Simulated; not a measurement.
# InCl: a listed cell, distorted in several ways, part 2 of 2

A set of self-consistent runs on InCl under further strains and shifts, distortions that keep the symmetry, other functionals, to map its energy surface near the listed cell.

DFT PBE, scalar-relativistic, plane waves, PAW. The steps go on from the part before.

### Step 6. A change within a subgroup

Against the listed cell: strain xx, yy, zz, yz, xz, xy = +3.2, -0.1, +2.6, -1.9, +0.0, +0.0 %; atoms moved by 0.10 Å root mean square, at most 0.12 Å.

Input file input.yaml:

```yaml
crystal:
  lattice:
    - [2.2331635288, -6.1015290168, 0.1139074236]
    - [2.2331635288, 6.1015290168, -0.1139074236]
    - [0.0, -0.0826884392, 4.547997165]
  atoms:
    - { symbol: In, position: [0.393787623, 0.606212377, 0.775119727] }
    - { symbol: In, position: [0.6114969926, 0.3885030074, 0.2369065474] }
    - { symbol: Cl, position: [0.833240887, 0.166759113, 0.2616483707] }
    - { symbol: Cl, position: [0.1614744974, 0.8385255026, 0.726325355] }
basis:
  ecutwfc: 420
kpoints:
  mp_grid: { grid: [8, 8, 6] }
hamiltonian:
  xc: pbe
scf:
  occupations: { method: gaussian, width: 0.02 }
output:
  forces: true
  stress: true
  eigenvalues: true
```

Command:

```bash
dft run input.yaml --threads 1 --pin off --max-ram 1331MiB --backend cpu --events-out ev --progress --plain --runs-dir out
```

What it wrote, shortened:

```text
Warning: RAYON_NUM_THREADS=1 ignored (pool sized by the plan → 1); use --threads N
[...]
Pseudopotentials: kind: paw
Pseudopotential: In, paw, valence charge 13, recommended cutoff 420 eV (normal), In.paw
Pseudopotential: Cl, paw, valence charge 7, recommended cutoff 420 eV (normal), Cl.paw
Functional definition: PBE
[...]
Crystal: 4 atoms, lattice volume = 123.897 Å³
Basis set: ecut = 420 eV, 2417 PW (Γ), exchange–correlation on 90×90×64 points (8 copies of the dense FFT grid, shifted against one another)
Bands: 24, of which v1, the nominal top of the filled ones, is band 20 counted from 1 (19 counted from 0)
Symmetry: 2 space group operations
Space group: Cm (ITA 8), of the structure as read, at distance tolerance 5.0e-5 Å
k-points: 114 of 384 (time reversal used)
[...]
SCF iter   1: F=—  HF=-13357.979731 eV  |F-HF|=—  |Δ(HF+E_count)|=         —  Δρ=1.05e-3  dr2=1.65e-3  ethr=1.77e-3  ⟨swp⟩=7.0  Hψ=12469  notcnv=0
[...]
SCF iter   6: F=-13357.977495 eV  HF=-13357.977495 eV  |F-HF|=2.49e-8  |Δ(HF+E_count)|=   6.22e-7  Δρ=7.26e-6  dr2=8.08e-8  ethr=2.50e-10  ⟨swp⟩=6.1  Hψ=13041  notcnv=0
[...]
SCF converged after 6 iterations
Free energy (F): -13357.977495 eV
[...]
E sigma→0 (E₀):  -13357.977495 eV
Fermi energy:    5.235180 eV
[...]
--- Forces (eV/Å), atoms counted from 1 ---
  atom   1  In     0.00000000     0.16044089    -0.05767768
  atom   2  In    -0.00000000     0.01841659     0.06159886
  atom   3  Cl     0.00000000    -0.34431387    -0.12650320
  atom   4  Cl    -0.00000000     0.16543986     0.12256947
[...]
--- Stress (GPa, compression-positive) ---
       -0.421057      -0.000000      -0.000000
       -0.000000       0.971825       0.292942
       -0.000000       0.292942      -0.326732
  P = ⅓ Tr σ = 0.0747 GPa (0.747 kbar)
--- Band table (eV; the first three rows and the last of 114) ---
[... band rows left out ...]
[...]
```

Wall time 52 s (1 thread of an x86-64 CPU, shared host); peak memory 0.55 GiB.

### Step 7. A change within the space group

What differs from the listed cell: strain xx, yy, zz, yz, xz, xy = +0.5, +1.1, -0.7, +0.0, +0.0, +0.0 %; atoms moved by 0.25 Å root mean square, at most 0.33 Å.

Input file input.yaml:

```yaml
crystal:
  lattice:
    - [2.1747723915, -6.173538053, 0.0]
    - [2.1747723915, 6.173538053, 0.0]
    - [0.0, 0.0, 4.4027049317]
  atoms:
    - { symbol: In, position: [0.3631072653, 0.6368927347, 0.75] }
    - { symbol: In, position: [0.6368927347, 0.3631072653, 0.25] }
    - { symbol: Cl, position: [0.8503372895, 0.1496627105, 0.25] }
    - { symbol: Cl, position: [0.1496627105, 0.8503372895, 0.75] }
basis:
  ecutwfc: 420
kpoints:
  mp_grid: { grid: [8, 8, 6] }
hamiltonian:
  xc: pbe
scf:
  occupations: { method: gaussian, width: 0.02 }
output:
  forces: true
  stress: true
  eigenvalues: true
  populations: true
```

Command:

```bash
dft run input.yaml --threads 1 --pin off --max-ram 1331MiB --backend cpu --events-out ev --progress --plain --runs-dir out
```

What it wrote, shortened:

```text
Warning: RAYON_NUM_THREADS=1 ignored (pool sized by the plan → 1); use --threads N
[...]
Pseudopotentials: kind: paw
Pseudopotential: In, paw, valence charge 13, recommended cutoff 420 eV (normal), In.paw
Pseudopotential: Cl, paw, valence charge 7, recommended cutoff 420 eV (normal), Cl.paw
Functional definition: PBE
[...]
Crystal: 4 atoms, lattice volume = 118.222 Å³
Basis set: ecut = 420 eV, 2317 PW (Γ), exchange–correlation on 90×90×60 points (8 copies of the dense FFT grid, shifted against one another)
Bands: 24, of which v1, the nominal top of the filled ones, is band 20 counted from 1 (19 counted from 0)
Symmetry: 8 space group operations
Space group: Cmcm (ITA 63), of the structure as read, at distance tolerance 4.9e-5 Å
k-points: 84 of 384
[...]
SCF iter   1: F=—  HF=-13357.723488 eV  |F-HF|=—  |Δ(HF+E_count)|=         —  Δρ=1.12e-3  dr2=2.51e-3  ethr=1.77e-3  ⟨swp⟩=7.2  Hψ=9569  notcnv=0
[...]
SCF iter   7: F=-13357.721506 eV  HF=-13357.721506 eV  |F-HF|=6.92e-9  |Δ(HF+E_count)|=   1.11e-7  Δρ=2.91e-6  dr2=1.57e-8  ethr=2.50e-10  ⟨swp⟩=4.5  Hψ=7063  notcnv=0
[...]
SCF converged after 7 iterations
Free energy (F): -13357.721506 eV
[...]
E sigma→0 (E₀):  -13357.721506 eV
Fermi energy:    6.069685 eV
[...]
--- Forces (eV/Å), atoms counted from 1 ---
  atom   1  In     0.00000000    -1.08471888    -0.00000000
  atom   2  In     0.00000000     1.08471888     0.00000000
  atom   3  Cl     0.00000000    -0.43437078    -0.00000000
  atom   4  Cl     0.00000000     0.43437078     0.00000000
[...]
--- Stress (GPa, compression-positive) ---
        3.448654       0.000000       0.000000
        0.000000       5.344020       0.000000
        0.000000       0.000000       3.269570
  P = ⅓ Tr σ = 4.0207 GPa (40.207 kbar)
--- Band table (eV; the first three rows and the last of 84) ---
[... band rows left out ...]
[...]
--- Löwdin populations: 4 sites ---
  site symbol       q [e]
     0     In     12.7381
     1     In     12.7381
     2     Cl      7.2245
     3     Cl      7.2245
  spilling = 0.001868 (of n_electrons = 40.000000)
```

It took 28 s on 1 thread of an x86-64 CPU, shared host; peak memory 0.5 GiB.

By site:

```
atom  Löwdin electrons
 In1             12.74
 In2             12.74
 Cl3              7.22
 Cl4              7.22
```

### Step 8. A change within the space group

Against the listed cell: strain xx, yy, zz, yz, xz, xy = +3.4, +4.7, +5.0, +0.0, +0.0, +0.0 %; atoms moved by 0.10 Å root mean square, at most 0.14 Å.

Input file input.yaml:

```yaml
crystal:
  lattice:
    - [2.2361490704, -6.3968943254, 0.0]
    - [2.2361490704, 6.3968943254, 0.0]
    - [0.0, 0.0, 4.654760576]
  atoms:
    - { symbol: In, position: [0.3892723206, 0.6107276794, 0.75] }
    - { symbol: In, position: [0.6107276794, 0.3892723206, 0.25] }
    - { symbol: Cl, position: [0.8519585066, 0.1480414934, 0.25] }
    - { symbol: Cl, position: [0.1480414934, 0.8519585066, 0.75] }
basis:
  ecutwfc: 420
kpoints:
  mp_grid: { grid: [8, 8, 6] }
hamiltonian:
  xc: pbe
scf:
  occupations: { method: gaussian, width: 0.02 }
output:
  forces: true
  stress: true
  eigenvalues: true
  populations: true
```

Command:

```bash
dft run input.yaml --threads 1 --pin off --max-ram 1331MiB --backend cpu --events-out ev --progress --plain --runs-dir out
```

What it wrote, shortened:

```text
Warning: RAYON_NUM_THREADS=1 ignored (pool sized by the plan → 1); use --threads N
[...]
Pseudopotentials: kind: paw
Pseudopotential: In, paw, valence charge 13, recommended cutoff 420 eV (normal), In.paw
Pseudopotential: Cl, paw, valence charge 7, recommended cutoff 420 eV (normal), Cl.paw
Functional definition: PBE
[...]
Crystal: 4 atoms, lattice volume = 133.167 Å³
Basis set: ecut = 420 eV, 2613 PW (Γ), exchange–correlation on 96×96×64 points (8 copies of the dense FFT grid, shifted against one another)
Bands: 24, of which v1, the nominal top of the filled ones, is band 20 counted from 1 (19 counted from 0)
Symmetry: 8 space group operations
Space group: Cmcm (ITA 63), of the structure as read, at distance tolerance 5.1e-5 Å
k-points: 84 of 384
[...]
SCF iter   1: F=—  HF=-13357.967905 eV  |F-HF|=—  |Δ(HF+E_count)|=         —  Δρ=7.76e-4  dr2=1.12e-3  ethr=1.77e-3  ⟨swp⟩=6.8  Hψ=8869  notcnv=0
[...]
SCF iter   6: F=-13357.966316 eV  HF=-13357.966316 eV  |F-HF|=2.31e-9  |Δ(HF+E_count)|=   3.12e-7  Δρ=5.13e-6  dr2=3.98e-8  ethr=2.50e-10  ⟨swp⟩=3.0  Hψ=9050  notcnv=0
[...]
SCF converged after 6 iterations
Free energy (F): -13357.966316 eV
[...]
E sigma→0 (E₀):  -13357.966316 eV
Fermi energy:    4.369055 eV
[...]
--- Forces (eV/Å), atoms counted from 1 ---
  atom   1  In     0.00000000     0.26835225     0.00000000
  atom   2  In     0.00000000    -0.26835225     0.00000000
  atom   3  Cl     0.00000000     0.13983158     0.00000000
  atom   4  Cl     0.00000000    -0.13983158     0.00000000
[...]
--- Stress (GPa, compression-positive) ---
       -1.304503       0.000000       0.000000
        0.000000      -1.759202       0.000000
        0.000000       0.000000      -1.424649
  P = ⅓ Tr σ = -1.4961 GPa (-14.961 kbar)
--- Band table (eV; the first three rows and the last of 84) ---
[... band rows left out ...]
[...]
--- Löwdin populations: 4 sites ---
  site symbol       q [e]
     0     In     12.6375
     1     In     12.6375
     2     Cl      7.3345
     3     Cl      7.3345
  spilling = 0.001400 (of n_electrons = 40.000000)
```

Wall time 32 s (1 thread of an x86-64 CPU, shared host); peak memory 0.53 GiB.

Site by site:

```
atom  Löwdin electrons
 In1             12.64
 In2             12.64
 Cl3              7.33
 Cl4              7.33
```

### Step 9. Summary of results

This closing draws on all 2 parts.

| step | case | energy (meV/atom) | pressure (GPa) | largest force (eV/Å) | gap on the mesh (eV) |
| --- | --- | --- | --- | --- | --- |
| 2 | a distortion that keeps the symmetry | +0.0 | 1.4 | 0.84 | 1.40 |
| 4 | functional and cell changed: PBEsol | n/a | -1.6 | 0.21 | 1.06 |
| 6 | a change within a subgroup | -34.3 | 0.1 | 0.37 | 1.35 |
| 7 | a change within the space group | +29.7 | 4.0 | 1.08 | 1.40 |
| 8 | a change within the space group | -31.5 | -1.5 | 0.27 | 1.70 |

Energies are counted from step 2, with the smearing taken to zero. Other atoms or functionals have another zero of energy (n/a). 

What this shows: Among the distorted cells of the listed formula and level the largest force, 1.08 eV/Å, comes in step 7, shared by 2 atoms. Among the distorted cells of the listed formula and level the gap runs from 1.35 eV to 1.70 eV.

These are semilocal Kohn-Sham gaps, which aren't the measured quantity. Such gaps usually fall short of the measured ones.
